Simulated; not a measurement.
**BGeH₄ (doublet): correlated methods under varied settings at a displaced geometry (v1)**

What do other methods and options give for BGeH₄ (doublet) at this geometry, and how long do they take?

The runs use an electronic-structure code, Gaussian basis; the settings change from run to run.

23 further runs of the same task are left out: 6 that didn't finish, 17 set aside as unsound or not needed. Runs told in other sessions of the task aren't counted.

## 1. What is computed

The geometry is a PBE0/def2-TZVP stationary point (not a proven minimum) with its atoms shifted at random (size 0.040 Å). No spin-orbit coupling is included. The filled d shell of Ge may be among the frozen orbitals whatever the setting's name suggests.

6 atoms, charge 0, spin multiplicity 2.

Atoms are counted from 1 here; the program's logs count them from 0.

Bond lengths: Ge1–B2 2.048 Å, Ge1–H3 1.566 Å, Ge1–H4 1.496 Å, Ge1–H5 1.597 Å, B2–H6 1.213 Å. Angles: B2–Ge1–H3 114.3°, B2–Ge1–H4 107.5°, B2–Ge1–H5 104.5°, H3–Ge1–H4 109.5°, H3–Ge1–H5 111.2°, H4–Ge1–H5 109.6°, Ge1–B2–H6 138.4°.

As a file:

```xyz
6
charge 0, multiplicity 2
Ge    0.0017    0.0166    0.2695
B     0.0009   -0.1678   -1.7700
H     0.0489    1.4954    0.7828
H     1.1888   -0.7307    0.7895
H    -1.3390   -0.7146    0.7380
H    -0.0326    0.5515   -2.7467
```

## 2. NEVPT4(SD)(1,5)/STO-3G

in.yaml

```yaml
crystal:
  periodic: [false, false, false]
  atoms:
    - {symbol: Ge, position_ang: [0.001726, 0.016618, 0.269488]}
    - {symbol: B, position_ang: [0.000893, -0.167751, -1.770031]}
    - {symbol: H, position_ang: [0.048857, 1.495397, 0.782844]}
    - {symbol: H, position_ang: [1.188790, -0.730741, 0.789486]}
    - {symbol: H, position_ang: [-1.339014, -0.714561, 0.737997]}
    - {symbol: H, position_ang: [-0.032594, 0.551543, -2.746669]}
basis:
  gaussian: {orbitals: STO-3G}
magnetization: {spin_polarized: false, initial_magnetization: 1}
correlation: {method: fic_nevpt4_sd, electrons: outside_noble_gas, active_space: {window: {electrons: 1, orbitals: 5}}}
```

Launch:

```sh
$ dft run in.yaml --threads 1 --pin off --events-out ev --progress --plain --max-ram 2393MiB
```

Standard output:

```text
Functional definition: HF
  name "HF"
  cite "Fock, Z. Phys. 61, 126 (1930) doi:10.1007/BF01340294"
  parent pbe
  exchange = exact_x
  correlation = 0
295 factors; integrals over basis functions are off by at most 4.0e-5 eV
mean field evaluation 1: about -56553.4604 eV, gradient 1.0e1 eV
mean field evaluation 2: about -56553.4644 eV, gradient 1.0e1 eV
mean field evaluation 4: about -56554.6287 eV, gradient 4.5e-1 eV
mean field evaluation 8: about -56554.6297 eV, gradient 2.0e-6 eV
mean field evaluation 16: about -56553.4391 eV, gradient 5.3e-1 eV
mean field -56554.62973252 eV, -2078.3443085651 hartree, gradient 9.0e-6 eV, S^2 0.750000; 3 other end points of the search recorded, 0 dependent functions left out
reference -56554.62973252 eV, -2078.3443085651 hartree; 21, 20 occupied and 6, 7 virtual orbitals, 295 factors
state -56554.62973252 eV, -2078.3443085651 hartree
state -56554.62973252 eV, -2078.3443085651 hartree; corrected -56556.90580055 eV, -2078.4279525225 hartree
WARN: 4 active orbitals are nearly empty or full. The corrections depend on them more than the energy does, and are more stable in an active space without them
Total energy: -56556.90580055 eV, -2078.4279525225 hartree
```

Run time: 0.84 s. Hardware: 1 thread of Arm Neoverse V1, shared host.

From the report: 5 determinants; active occupations 1.00, 0.00, 0.00, 0.00, 0.00. The report marks this result as in doubt.

## 3. HF (ROHF)/6-31G

Edit in.yaml of step 2 so:

```diff
@@ -10,4 +10,6 @@
 basis:
-  gaussian: {orbitals: STO-3G}
+  gaussian: {orbitals: 6-31G, point_charges: [{charge: -0.50, position_ang: [4.249, -0.458, -0.067]}]}
 magnetization: {spin_polarized: false, initial_magnetization: 1}
-correlation: {method: fic_nevpt4_sd, electrons: outside_noble_gas, active_space: {window: {electrons: 1, orbitals: 5}}}
+hamiltonian: {xc: hf, pseudopotentials: {relativity: scalar}}
+accuracy: high
+output: {forces: true, orbitals: {seedname: orbitals}}
```

Same command.

Standard output, shortened:

```text
Functional definition: HF
  name "HF"
  cite "Fock, Z. Phys. 61, 126 (1930) doi:10.1007/BF01340294"
  parent pbe
[...]
936 factors; integrals over basis functions are off by at most 4.6e-9 eV
[...]
mean field -57668.89631936 eV, -2119.2928503548 hartree, gradient 2.5e-8 eV, S^2 0.750000; 2 other end points of the search recorded, 0 dependent functions left out
[...]
reference -57668.89631936 eV, -2119.2928503548 hartree; 21, 20 occupied and 25, 26 virtual orbitals, 936 factors
Total energy: -57668.89631936 eV, -2119.2928503548 hartree
Relativity: scalar
Atom 0 at     0.001726     0.016618     0.269488 Å, force    -0.802244     0.256389    -0.002496 eV/Å
Atom 1 at     0.000893    -0.167751    -1.770031 Å, force    -0.052343     0.284922    -0.834427 eV/Å
Atom 2 at     0.048857     1.495397     0.782844 Å, force    -0.179941    -0.509268    -0.031007 eV/Å
Atom 3 at     1.188790    -0.730741     0.789486 Å, force     0.329879    -0.253778     0.334542 eV/Å
Atom 4 at    -1.339014    -0.714561     0.737997 Å, force     0.709253     0.539176    -0.087041 eV/Å
Atom 5 at    -0.032594     0.551543    -2.746669 Å, force     0.040754    -0.331279     0.639397 eV/Å
Dipole moment:     0.159067     0.033927    -0.026924 e Å
```

It took 2.2 s on 1 thread of Arm Neoverse V1, shared host.

## 4. CCSD on ROHF/6-31G

Edit in.yaml of step 3 so:

```diff
@@ -10,6 +10,6 @@
 basis:
-  gaussian: {orbitals: 6-31G, point_charges: [{charge: -0.50, position_ang: [4.249, -0.458, -0.067]}]}
+  gaussian: {orbitals: 6-31G}
 magnetization: {spin_polarized: false, initial_magnetization: 1}
-hamiltonian: {xc: hf, pseudopotentials: {relativity: scalar}}
+correlation: {method: ccsd, electrons: valence}
 accuracy: high
-output: {forces: true, orbitals: {seedname: orbitals}}
+scf: {omitted_lower_state_checks: [cluster_reference]}
```

Same command.

Standard output, shortened:

```text
Functional definition: HF
  name "HF"
  cite "Fock, Z. Phys. 61, 126 (1930) doi:10.1007/BF01340294"
  parent pbe
[...]
936 factors; integrals over basis functions are off by at most 4.6e-9 eV
[...]
mean field -57195.95458767 eV, -2101.9125622865 hartree, gradient 1.6e-8 eV, S^2 0.750000; 4 other end points of the search recorded, 0 dependent functions left out
10 core orbitals not correlated: weight in the atoms' cores, before any rotation towards them, 1.000 or more for the frozen orbitals, at most 0.000 for the correlated occupied ones
reference -57195.95458767 eV, -2101.9125622865 hartree; 11, 10 occupied and 25, 26 virtual orbitals, 936 factors
second order -6.80156985 eV of doubles, -0.01471738 eV of singles
cycle   1  -6.94985631 eV  change   -1.3e-1 eV  update   7.1e-2
[...]
cycle  27  -7.32966656 eV  change   -1.7e-9 eV  update   1.3e-9
Total energy: -57203.28425423 eV, -2102.1819225644 hartree
Checks for a lower state left out: cluster_reference
```

Run time: 4.5 s. Hardware: 1 thread of Arm Neoverse V1, shared host.

From the report: correlation -7.3297 eV; T1 0.011; largest double amplitude 0.04.

## 5. CCSD(T)/cc-pVDZ

Edit in.yaml of step 4 so:

```diff
@@ -10,6 +10,5 @@
 basis:
-  gaussian: {orbitals: 6-31G}
+  gaussian: {orbitals: cc-pVDZ}
 magnetization: {spin_polarized: false, initial_magnetization: 1}
-correlation: {method: ccsd, electrons: valence}
-accuracy: high
-scf: {omitted_lower_state_checks: [cluster_reference]}
+hamiltonian: {xc: {name: PBE}, pseudopotentials: {relativity: none}}
+correlation: {method: ccsd_t, electrons: outside_noble_gas}
```

The command is unchanged.

Standard output, shortened:

```text
Functional definition: PBE
  name "PBE"
  cite "Perdew, Burke & Ernzerhof, Phys. Rev. Lett. 77, 3865 (1996) doi:10.1103/PhysRevLett.77.3865"
  parent pbe
[...]
632 factors; integrals over basis functions are off by at most 8.6e-4 eV
[...]
mean field -57245.34619605 eV, -2103.7276704156 hartree, gradient 6.4e-6 eV, S^2 0.750000; 4 other end points of the search recorded, 0 dependent functions left out
[...]
15 core orbitals not correlated: weight in the atoms' cores, before any rotation towards them, 0.999 or more for the frozen orbitals, at most 0.000 for the correlated occupied ones
reference -57204.25059509 eV, -2102.2174349358 hartree; 6, 5 occupied and 40, 41 virtual orbitals, 632 factors
second order -4.65844537 eV of doubles, -0.38009581 eV of singles
cycle   1  -5.71676034 eV  change   -6.8e-1 eV  update   6.3e-2
[...]
cycle  13  -5.99246374 eV  change    4.8e-6 eV  update   1.2e-5
perturbative correction -0.14205682 eV, -0.0052204919 hartree
Total energy: -57210.38511565 eV, -2102.4428744085 hartree
```

It took 6 s on 1 thread of Arm Neoverse V1, shared host.

From the report: correlation -6.1345 eV; T1 0.027; largest double amplitude 0.04. The orbitals are Kohn-Sham ones, so correlation energy and T1 don't compare with those on Hartree-Fock orbitals.

## 6. CCSDTQ on UHF/STO-3G

Edit in.yaml of step 5 so:

```diff
@@ -10,5 +10,6 @@
 basis:
-  gaussian: {orbitals: cc-pVDZ}
-magnetization: {spin_polarized: false, initial_magnetization: 1}
-hamiltonian: {xc: {name: PBE}, pseudopotentials: {relativity: none}}
-correlation: {method: ccsd_t, electrons: outside_noble_gas}
+  gaussian: {orbitals: STO-3G}
+magnetization: {spin_polarized: true, initial_magnetization: 1}
+hamiltonian: {pseudopotentials: {relativity: none}}
+correlation: {method: ccsdtq, electrons: outside_noble_gas, diis_vectors: 4}
+accuracy: high
```

The command is unchanged.

Standard output, shortened:

```text
Functional definition: HF
  name "HF"
  cite "Fock, Z. Phys. 61, 126 (1930) doi:10.1007/BF01340294"
  parent pbe
[...]
400 factors; integrals over basis functions are off by at most 3.5e-9 eV
[...]
mean field -56554.65569932 eV, -2078.3452628275 hartree, gradient 1.4e-8 eV, S^2 0.754452; 5 other end points of the search recorded, 0 dependent functions left out
determinant -56554.65569932 eV, -2078.3452628275 hartree, with singles and doubles -56557.08078079 eV, -2078.4343829277 hartree
determinant -56553.57549988 eV, -2078.3055662303 hartree, with singles and doubles -56556.07633993 eV, -2078.3974704069 hartree
15 core orbitals not correlated, not the lowest: weight in the atoms' cores, before any rotation towards them, 0.932 or more for the frozen orbitals, at most 0.048 for the correlated occupied ones
reference -56554.65569932 eV, -2078.3452628275 hartree; 6, 5 occupied and 6, 7 virtual orbitals, 400 factors
second order -1.59585072 eV of doubles, -0.00000000 eV of singles
cycle   1  -2.11315222 eV  change   -5.2e-1 eV  update   6.3e-2
[...]
cycle  40  -2.45723378 eV  change   1.1e-10 eV  update  8.5e-10
Total energy: -56557.11293309 eV, -2078.4355645032 hartree
```

It took 26 s on 1 thread of Arm Neoverse V1, shared host.

From the report: ⟨S²⟩ of the determinant 0.754 (pure doublet: 0.75); correlation -2.4572 eV; T1 0.006; largest double amplitude 0.05.

## 7. CCSD(T) on UHF/cc-pVDZ

Edit in.yaml of step 6 so:

```diff
@@ -10,6 +10,6 @@
 basis:
-  gaussian: {orbitals: STO-3G}
+  gaussian: {orbitals: cc-pVDZ}
 magnetization: {spin_polarized: true, initial_magnetization: 1}
-hamiltonian: {pseudopotentials: {relativity: none}}
-correlation: {method: ccsdtq, electrons: outside_noble_gas, diis_vectors: 4}
+hamiltonian: {pseudopotentials: {relativity: scalar}}
+correlation: {method: ccsd_t, electrons: valence}
 accuracy: high
```

Same command.

Standard output, shortened:

```text
Functional definition: HF
  name "HF"
  cite "Fock, Z. Phys. 61, 126 (1930) doi:10.1007/BF01340294"
  parent pbe
[...]
1381 factors; integrals over basis functions are off by at most 4.6e-9 eV
[...]
mean field -57670.96518649 eV, -2119.3688798192 hartree, gradient 1.6e-8 eV, S^2 0.757118; 5 other end points of the search recorded, 0 dependent functions left out
determinant -57670.96518649 eV, -2119.3688798192 hartree, with singles and doubles -57677.03021899 eV, -2119.5917656526 hartree
determinant -57670.12781913 eV, -2119.3381071364 hartree, with singles and doubles -57676.25921347 eV, -2119.5634317225 hartree
10 core orbitals not correlated: weight in the atoms' cores, before any rotation towards them, 1.000 or more for the frozen orbitals, at most 0.000 for the correlated occupied ones
reference -57670.96518649 eV, -2119.3688798192 hartree; 11, 10 occupied and 40, 41 virtual orbitals, 1381 factors
second order -4.95054903 eV of doubles, -0.00000000 eV of singles
cycle   1  -6.06494459 eV  change    8.8e-5 eV  update   5.2e-4
[...]
cycle  22  -6.06506374 eV  change   4.2e-10 eV  update   1.8e-9
perturbative correction -0.15979558 eV, -0.0058723794 hartree
Total energy: -57677.19004581 eV, -2119.5976391798 hartree
Relativity: scalar
```

It took 20 s on 1 thread of Arm Neoverse V1, shared host; peak memory 0.34 GiB.

From the report: ⟨S²⟩ of the determinant 0.757 (pure doublet: 0.75); correlation -6.2249 eV; T1 0.011; largest double amplitude 0.04.

## 8. MP2 on ROHF/6-31G*

Edit in.yaml of step 7 so:

```diff
@@ -10,6 +10,5 @@
 basis:
-  gaussian: {orbitals: cc-pVDZ}
-magnetization: {spin_polarized: true, initial_magnetization: 1}
-hamiltonian: {pseudopotentials: {relativity: scalar}}
-correlation: {method: ccsd_t, electrons: valence}
-accuracy: high
+  gaussian: {orbitals: "6-31G*"}
+magnetization: {spin_polarized: false, initial_magnetization: 1}
+correlation: {method: mp2, electrons: valence}
+output: {forces: true}
```

Launched as before.

Standard output, shortened:

```text
Functional definition: HF
  name "HF"
  cite "Fock, Z. Phys. 61, 126 (1930) doi:10.1007/BF01340294"
  parent pbe
[...]
577 factors; integrals over basis functions are off by at most 7.1e-4 eV
[...]
mean field -57197.84466260 eV, -2101.9820212590 hartree, gradient 7.1e-6 eV, S^2 0.750000; 4 other end points of the search recorded, 0 dependent functions left out
[...]
10 core orbitals not correlated: weight in the atoms' cores, before any rotation towards them, 1.000 or more for the frozen orbitals, at most 0.000 for the correlated occupied ones
reference -57197.84466260 eV, -2101.9820212590 hartree; 11, 10 occupied and 37, 38 virtual orbitals, 577 factors
second order -8.35603377 eV of doubles, -0.03167652 eV of singles
[...]
Total energy: -57206.23237290 eV, -2102.2902639271 hartree
Atom 0 at     0.001726     0.016618     0.269488 Å, force    -1.276260     0.394134    -0.331513 eV/Å
Atom 1 at     0.000893    -0.167751    -1.770031 Å, force     0.012650     0.250468    -0.533294 eV/Å
Atom 2 at     0.048857     1.495397     0.782844 Å, force    -0.084849    -0.378854     0.017164 eV/Å
Atom 3 at     1.188790    -0.730741     0.789486 Å, force     0.633888    -0.428787     0.415027 eV/Å
Atom 4 at    -1.339014    -0.714561     0.737997 Å, force     0.714894     0.452977    -0.089634 eV/Å
Atom 5 at    -0.032594     0.551543    -2.746669 Å, force    -0.000323    -0.289938     0.522251 eV/Å
Dipole moment:     0.023100     0.062841    -0.022922 e Å
```

Run time: 3.5 s. Hardware: 1 thread of Arm Neoverse V1, shared host.

## 9. CCSD(T) on ROHF/STO-3G

Edit in.yaml of step 8 so:

```diff
@@ -10,5 +10,5 @@
 basis:
-  gaussian: {orbitals: "6-31G*"}
+  gaussian: {orbitals: STO-3G}
 magnetization: {spin_polarized: false, initial_magnetization: 1}
-correlation: {method: mp2, electrons: valence}
+correlation: {method: ccsd_t, electrons: valence}
 output: {forces: true}
```

The command is unchanged.

Standard output, shortened:

```text
Functional definition: HF
  name "HF"
  cite "Fock, Z. Phys. 61, 126 (1930) doi:10.1007/BF01340294"
  parent pbe
[...]
295 factors; integrals over basis functions are off by at most 4.0e-5 eV
[...]
mean field -56554.62973252 eV, -2078.3443085651 hartree, gradient 9.0e-6 eV, S^2 0.750000; 5 other end points of the search recorded, 0 dependent functions left out
[...]
determinant -56554.62973252 eV, -2078.3443085651 hartree, with singles and doubles -56557.16828893 eV, -2078.4375987927 hartree
determinant -56553.43994198 eV, -2078.3005845693 hartree, with singles and doubles -56556.16010284 eV, -2078.4005486373 hartree
10 core orbitals not correlated: weight in the atoms' cores, before any rotation towards them, 1.000 or more for the frozen orbitals, at most 0.000 for the correlated occupied ones
reference -56554.62973252 eV, -2078.3443085651 hartree; 11, 10 occupied and 6, 7 virtual orbitals, 295 factors
second order -1.68121827 eV of doubles, -0.01081826 eV of singles
cycle   1  -2.53867246 eV  change   -1.2e-4 eV  update   6.0e-4
[...]
cycle  14  -2.53896115 eV  change    3.5e-7 eV  update   3.0e-7
perturbative correction -0.02637896 eV, -0.0009694088 hartree
[...]
Total energy: -56557.19507262 eV, -2078.4385830752 hartree
Atom 0 at     0.001726     0.016618     0.269488 Å, force    -1.035414     0.244815     0.021730 eV/Å
Atom 1 at     0.000893    -0.167751    -1.770031 Å, force     0.022587     0.142507     0.158714 eV/Å
Atom 2 at     0.048857     1.495397     0.782844 Å, force    -0.133925    -1.764162    -0.448870 eV/Å
Atom 3 at     1.188790    -0.730741     0.789486 Å, force    -0.754489     0.461045    -0.132440 eV/Å
Atom 4 at    -1.339014    -0.714561     0.737997 Å, force     1.890399     1.107875    -0.411870 eV/Å
Atom 5 at    -0.032594     0.551543    -2.746669 Å, force     0.010842    -0.192080     0.812737 eV/Å
Dipole moment:     0.004599    -0.003485     0.018713 e Å
```

It took 1.4 s on 1 thread of Arm Neoverse V1, shared host.

From the report: correlation -2.5653 eV; T1 0.008; largest double amplitude 0.05.

## 10. CCSDT(Q)/B on UHF/STO-3G

Edit in.yaml of step 9 so:

```diff
@@ -11,4 +11,4 @@
   gaussian: {orbitals: STO-3G}
-magnetization: {spin_polarized: false, initial_magnetization: 1}
-correlation: {method: ccsd_t, electrons: valence}
-output: {forces: true}
+magnetization: {spin_polarized: true, initial_magnetization: 1}
+correlation: {method: ccsdt_q_b, electrons: all}
+accuracy: high
```

Same command.

Standard output, shortened:

```text
Functional definition: HF
  name "HF"
  cite "Fock, Z. Phys. 61, 126 (1930) doi:10.1007/BF01340294"
  parent pbe
[...]
400 factors; integrals over basis functions are off by at most 3.5e-9 eV
[...]
mean field -56554.65569932 eV, -2078.3452628275 hartree, gradient 1.4e-8 eV, S^2 0.754452; 5 other end points of the search recorded, 0 dependent functions left out
determinant -56554.65569932 eV, -2078.3452628275 hartree, with singles and doubles -56557.21247627 eV, -2078.4392226475 hartree
determinant -56553.57549988 eV, -2078.3055662303 hartree, with singles and doubles -56556.20373309 eV, -2078.4021520194 hartree
reference -56554.65569932 eV, -2078.3452628275 hartree; 21, 20 occupied and 6, 7 virtual orbitals, 400 factors
second order -1.72578012 eV of doubles, -0.00000000 eV of singles
cycle   1  -2.23836378 eV  change   -5.1e-1 eV  update   6.5e-2
[...]
cycle  43  -2.59741557 eV  change   2.5e-10 eV  update   4.1e-9
perturbative correction -0.00093652 eV, -0.0000344163 hartree
Total energy: -56557.25405141 eV, -2078.4407505055 hartree
```

Wall time 52 s (1 thread of Arm Neoverse V1, shared host); peak memory 1.8 GiB.

From the report: ⟨S²⟩ of the determinant 0.754 (pure doublet: 0.75); correlation -2.5984 eV; T1 0.005; largest double amplitude 0.05.

## 11. The runs in one table

 † marks a result that the program doubts.

```csv
level,correlated,functions,energy (eV),time
"NEVPT4(SD)(1,5)/STO-3G †",outside noble gas,27,-56556.9058,0.84 s
"HF (ROHF)/6-31G (beside a point charge, relativity set)",,46,-57668.8963,2.2 s
CCSD on ROHF/6-31G,valence,46,-57203.2843,4.5 s
CCSD(T)/cc-pVDZ (on PBE orbitals),outside noble gas,61,-57210.3851,6 s
CCSDTQ on UHF/STO-3G,outside noble gas,27,-56557.1129,26 s
CCSD(T) on UHF/cc-pVDZ (relativity set),valence,61,-57677.1900,20 s
MP2 on ROHF/6-31G*,valence,58,-57206.2324,3.5 s
CCSD(T) on ROHF/STO-3G,valence,27,-56557.1951,1.4 s
CCSDT(Q)/B on UHF/STO-3G,all,27,-56557.2541,52 s
```

## 12. Results

| quantity | value |
| --- | --- |
| runs | 9 |
| quickest | NEVPT4(SD)(1,5)/STO-3G †, 0.84 s |
| slowest | CCSDT(Q)/B on UHF/STO-3G, 52 s |

What this shows: Total energies in different bases, with other cores or another treatment of relativity can't be set against each other. «valence» and «outside noble gas» are the program's key words; the logs give how many orbitals each freezes, and for Ga to Kr the 3d shell needn't follow the word's plain sense. CCSDT(Q)/B on UHF/STO-3G took 62 times as long as NEVPT4(SD)(1,5)/STO-3G †; the jobs differ in more than the method.
